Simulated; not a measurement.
**Ionisation energy and size from B³⁺ to Tl³⁺**

How do ionisation energy and radius run along this set of elements? Each needs two runs, the species and its ion; the difference of their energies is the Δ-SCF value.

Method: Dirac Kohn-Sham, PBE, spin-unpolarised, spherical densities, finite nucleus; open shells fill j = l - 1/2 first. Code: a radial shooting solver on a logarithmic mesh, Libxc functionals.

**Experimental background.**

From NIST Atomic Spectra Database: ionisation energy of Al³⁺ 119.992 eV; ionisation energy of Ga³⁺ 63.241 ± 0.009 eV; ionisation energy of In³⁺ 55.45 ± 0.04 eV; ionisation energy of Tl³⁺ 51.14 ± 0.04 eV.

The results are compared with them further down.

### 1 The system

| Quantity | Value |
| --- | --- |
| species | B³⁺, Al³⁺, Ga³⁺, In³⁺, Tl³⁺ |
| runs | 10, each species and its next ion |

In the logs a row gives level, spin channel, occupation and eigenvalue; Etot, Ekin, Encl (electron-nucleus), Eh (Hartree) and Exc are energies, all in hartree; err is the last residual, it the number of iterations.

### 2 B³⁺, [He]

The run's settings:

```text
Z 5
configuration [He]
relativity Dirac
functional pbe,pbe
spin unpolarised
j_filling energy
nucleus finite rms 2.406 fm
c 137.035999084
```

What it wrote:

```text
1s1/2   1   2.0000          -8.50309535
Etot -21.98898989420901
Ekin 21.95790315812546
Encl -46.84068537866965
Eh 5.782194868892301
Exc -2.8884025425571225
err 6.366769620619751e-10
it 13
```

1s1/2 is the highest filled level (-231.38 eV).

Radial moments (bohr):

| level | occupation | energy (eV) | <r> | outermost maximum (interpolated) | 90 % within | nodes |
| --- | --- | --- | --- | --- | --- | --- |
| 1s1/2 | 2 | -231.38 | 0.3264 | 0.210 | 0.586 | 0 |

Radial density 4πr²ρ:

| r (bohr) | 4πr²ρ (e/bohr) |
| --- | --- |
| 0.0117 | 0.1078 |
| 0.0148 | 0.1662 |
| 0.0186 | 0.2542 |
| 0.0235 | 0.3849 |
| 0.0296 | 0.5755 |
| 0.0374 | 0.8470 |
| 0.0471 | 1.222 |
| 0.0594 | 1.719 |
| 0.0749 | 2.343 |
| 0.0938 | 3.045 |
| 0.118 | 3.808 |
| 0.149 | 4.483 |
| 0.188 | 4.898 |
| 0.237 | 4.878 |
| 0.299 | 4.332 |
| 0.377 | 3.339 |
| 0.476 | 2.159 |
| 0.600 | 1.123 |
| 0.756 | 0.4457 |
| 0.946 | 0.1321 |
| 1.19 | 0.02455 |

### 3 B⁴⁺, 1s1

Input: that of step 2 with these lines changed.

```diff
@@ -1,3 +1,3 @@
 Z 5
-configuration [He]
+configuration 1s1
 relativity Dirac
```

What it wrote:

```text
1s1/2   1   1.0000         -11.03077158
Etot -12.231445866940547
Ekin 12.223309685732618
Encl -24.72426731557153
Eh 1.538748871292798
Exc -1.2692371083944325
err 1.9569748198948805e-11
it 13
```

Ionisation energy of B³⁺: 265.52 eV.

### 4 Al³⁺, [Ne]

The run's settings:

```text
Z 13
configuration [Ne]
relativity Dirac
functional pbe,pbe
spin unpolarised
j_filling energy
nucleus finite rms 3.061 fm
c 137.035999084
```

What it wrote:

```text
1s1/2   1   2.0000         -56.83889852
2s1/2   1   2.0000          -5.24173111
2p1/2   1   2.0000          -3.83760917
2p3/2   1   4.0000          -3.82117694
Etot -240.72130250201238
Ekin 241.29353272262017
Encl -563.0367332703868
Eh 98.74175303041538
Exc -17.719854984661175
err 2.1016728866028505e-10
it 14
```

The top filled level is 2p3/2, -103.98 eV.

### 5 Al⁴⁺, [He] 2s2 2p5

Input: that of step 4 with these lines changed.

```diff
@@ -1,3 +1,3 @@
 Z 13
-configuration [Ne]
+configuration [He] 2s2 2p5
 relativity Dirac
```

What it wrote:

```text
1s1/2   1   2.0000         -58.44976972
2s1/2   1   2.0000          -6.47863488
2p1/2   1   2.0000          -5.10732072
2p3/2   1   3.0000          -5.08925008
Etot -236.27553502599616
Ekin 236.90194609380666
Encl -542.317694141952
Eh 85.72131795031461
Exc -16.581104928165473
err 1.0856099469760048e-10
it 14
```

E(Al⁴⁺) − E(Al³⁺) = 120.98 eV.

### 6 Ga³⁺, [Ar] 3d10

The run's settings:

```text
Z 31
configuration [Ar] 3d10
relativity Dirac
functional pbe,pbe
spin unpolarised
j_filling energy
nucleus finite rms 3.9973 fm
c 137.035999084
```

What it wrote:

```text
1s1/2   1   2.0000        -377.08822680
2s1/2   1   2.0000         -47.59969804
2p1/2   1   2.0000         -42.27944070
2p3/2   1   4.0000         -41.26284621
3s1/2   1   2.0000          -6.67791375
3p1/2   1   2.0000          -4.95757787
3p3/2   1   4.0000          -4.82445617
3d3/2   1   4.0000          -1.93894903
3d5/2   1   6.0000          -1.92164316
Etot -1941.873311618794
Ekin 1980.4541806320822
Encl -4651.019806535805
Eh 803.4835352475709
Exc -74.79122096264176
err 8.159700330409053e-10
it 15
```

Highest occupied level: 3d5/2 at -52.291 eV.

### 7 Ga⁴⁺, [Ar] 3d9

Input: that of step 6 with these lines changed.

```diff
@@ -1,3 +1,3 @@
 Z 31
-configuration [Ar] 3d10
+configuration [Ar] 3d9
 relativity Dirac
```

What it wrote:

```text
1s1/2   1   2.0000        -378.02368025
2s1/2   1   2.0000         -48.56016775
2p1/2   1   2.0000         -43.23760957
2p3/2   1   4.0000         -42.22127219
3s1/2   1   2.0000          -7.57013463
3p1/2   1   2.0000          -5.84253260
3p3/2   1   4.0000          -5.70637188
3d3/2   1   4.0000          -2.79272180
3d5/2   1   5.0000          -2.77403370
Etot -1939.533412860967
Ekin 1978.200822311864
Encl -4622.290575708796
Eh 778.4940451870968
Exc -73.93770465113207
err 3.2033226446581646e-10
it 15
```

Ionisation energy of Ga³⁺: 63.672 eV.

### 8 In³⁺, [Kr] 4d10

The run's settings:

```text
Z 49
configuration [Kr] 4d10
relativity Dirac
functional pbe,pbe
spin unpolarised
j_filling energy
nucleus finite rms 4.6156 fm
c 137.035999084
```

What it wrote:

```text
1s1/2   1   2.0000       -1020.35098041
2s1/2   1   2.0000        -153.65897821
2p1/2   1   2.0000        -143.37198516
2p3/2   1   4.0000        -135.62214016
3s1/2   1   2.0000         -30.04270502
3p1/2   1   2.0000         -25.89056404
3p3/2   1   4.0000         -24.49072458
3d3/2   1   4.0000         -17.14666542
3d5/2   1   6.0000         -16.85988857
4s1/2   1   2.0000          -5.48281238
4p1/2   1   2.0000          -4.12679847
4p3/2   1   4.0000          -3.88232049
4d3/2   1   4.0000          -1.77899527
4d5/2   1   6.0000          -1.74638726
Etot -5881.127127237581
Ekin 6179.379139977031
Encl -14221.781955368864
Eh 2320.4730799689996
Exc -159.19739181474728
err 2.2721973503857003e-09
it 14
```

Highest occupied level: 4d5/2 at -47.522 eV.

### 9 In⁴⁺, [Kr] 4d9

Input: that of step 8 with these lines changed.

```diff
@@ -1,3 +1,3 @@
 Z 49
-configuration [Kr] 4d10
+configuration [Kr] 4d9
 relativity Dirac
```

What it wrote:

```text
1s1/2   1   2.0000       -1021.06982586
2s1/2   1   2.0000        -154.38524523
2p1/2   1   2.0000        -144.09784801
2p3/2   1   4.0000        -136.34814870
3s1/2   1   2.0000         -30.75893556
3p1/2   1   2.0000         -26.60714791
3p3/2   1   4.0000         -25.20684006
3d3/2   1   4.0000         -17.86472074
3d5/2   1   6.0000         -17.57777699
4s1/2   1   2.0000          -6.16319682
4p1/2   1   2.0000          -4.79915224
4p3/2   1   4.0000          -4.55028705
4d3/2   1   4.0000          -2.41218089
4d5/2   1   5.0000          -2.37730910
Etot -5879.069022730692
Ekin 6177.435493639018
Encl -14186.7374980376
Eh 2288.7159863753786
Exc -158.4830047074881
err 9.738216078781483e-09
it 14
```

Ionisation energy of In³⁺: 56.004 eV.

### 10 Tl³⁺, [Xe] 4f14 5d10

The run's settings:

```text
Z 81
configuration [Xe] 4f14 5d10
relativity Dirac
functional pbe,pbe
spin unpolarised
j_filling energy
nucleus finite rms 5.4759 fm
c 137.035999084
```

What it wrote:

```text
1s1/2   1   2.0000       -3140.68455801
2s1/2   1   2.0000        -559.64716843
2p1/2   1   2.0000        -537.45226711
2p3/2   1   4.0000        -461.54880410
3s1/2   1   2.0000        -134.39112895
3p1/2   1   2.0000        -124.33542750
3p3/2   1   4.0000        -107.46135115
3d3/2   1   4.0000         -90.79549576
3d5/2   1   6.0000         -87.19152456
4s1/2   1   2.0000         -30.83057363
4p1/2   1   2.0000         -26.48917046
4p3/2   1   4.0000         -22.38676717
4d3/2   1   4.0000         -15.28426615
4d5/2   1   6.0000         -14.51873128
4f5/2   1   6.0000          -5.35160273
4f7/2   1   8.0000          -5.18256565
5s1/2   1   2.0000          -5.87549992
5p1/2   1   2.0000          -4.41809806
5p3/2   1   4.0000          -3.67513115
5d3/2   1   4.0000          -1.67901475
5d5/2   1   6.0000          -1.59421990
Etot -20281.476707074577
Ekin 23480.232972372523
Encl -51146.82154510664
Eh 7766.180603302499
Exc -381.0687376429544
err 5.951543503759299e-10
it 15
```

Highest occupied level: 5d5/2 at -43.381 eV.

### 11 Tl⁴⁺, [Xe] 4f14 5d9

Input: that of step 10 with these lines changed.

```diff
@@ -1,3 +1,3 @@
 Z 81
-configuration [Xe] 4f14 5d10
+configuration [Xe] 4f14 5d9
 relativity Dirac
```

What it wrote:

```text
1s1/2   1   2.0000       -3141.31009031
2s1/2   1   2.0000        -560.27547499
2p1/2   1   2.0000        -538.08043028
2p3/2   1   4.0000        -462.17710689
3s1/2   1   2.0000        -135.01595423
3p1/2   1   2.0000        -124.96047464
3p3/2   1   4.0000        -108.08604687
3d3/2   1   4.0000         -91.42110701
3d5/2   1   6.0000         -87.81699091
4s1/2   1   2.0000         -31.45220385
4p1/2   1   2.0000         -27.11079483
4p3/2   1   4.0000         -23.00794337
4d3/2   1   4.0000         -15.90542677
4d5/2   1   6.0000         -15.13973425
4f5/2   1   6.0000          -5.97177629
4f7/2   1   8.0000          -5.80260294
5s1/2   1   2.0000          -6.48135705
5p1/2   1   2.0000          -5.01820119
5p3/2   1   4.0000          -4.26610981
5d3/2   1   4.0000          -2.23527971
5d5/2   1   5.0000          -2.14475384
Etot -20279.610148569973
Ekin 23478.560890626446
Encl -51096.2953094713
Eh 7718.559730905575
Exc -380.4354606306922
err 1.3250260399640858e-08
it 14
```

E(Tl⁴⁺) − E(Tl³⁺) = 50.792 eV.

### 12 Results

| species | configuration | Δ-SCF (eV) | NIST (eV) | −ε(HOMO) (eV) | its level | widest level | its <r> (bohr) |
| --- | --- | --- | --- | --- | --- | --- | --- |
| B³⁺ | [He] | 265.52 | 259.37 (theory) | 231.38 | 1s1/2 | 1s1/2 | 0.326 |
| Al³⁺ | [Ne] | 120.98 | 119.99 (exp.) | 103.98 | 2p3/2 | 2s1/2 | 0.623 |
| Ga³⁺ | [Ar] 3d10 | 63.672 | 63.24 (exp.) | 52.291 | 3d5/2 | 3d5/2 | 0.789 |
| In³⁺ | [Kr] 4d10 | 56.004 | 55.45 (exp.) | 47.522 | 4d5/2 | 4d5/2 | 1.16 |
| Tl³⁺ | [Xe] 4f14 5d10 | 50.792 | 51.14 (exp.) | 43.381 | 5d5/2 | 5d5/2 | 1.36 |

In words: Reference values: NIST Atomic Spectra Database (exp. measured, semi-emp. semi-empirical, theory a theoretical value adopted there). By these runs, which need not match the measured order, B³⁺ holds its electron most tightly (265.52 eV) and Tl³⁺ least (50.792 eV); the widest outer orbital is the 5d5/2 of Tl³⁺. The Δ-SCF values miss the measured or semi-empirical entries by +0.5 % in the signed mean; the largest miss is +1.0 % (In³⁺). For Al³⁺ the highest level isn't the widest one, so −ε(HOMO) and <r> belong to different orbitals, and Δ-SCF follows the ion's typed configuration. Spin polarisation and multiplet splitting are left out, so open shells lie too high by an amount that depends on their filling.

Timing: 10 timed runs behind this took 0.03 to 0.21 s of wall time each (median 0.11 s), on one thread (processor not recorded).
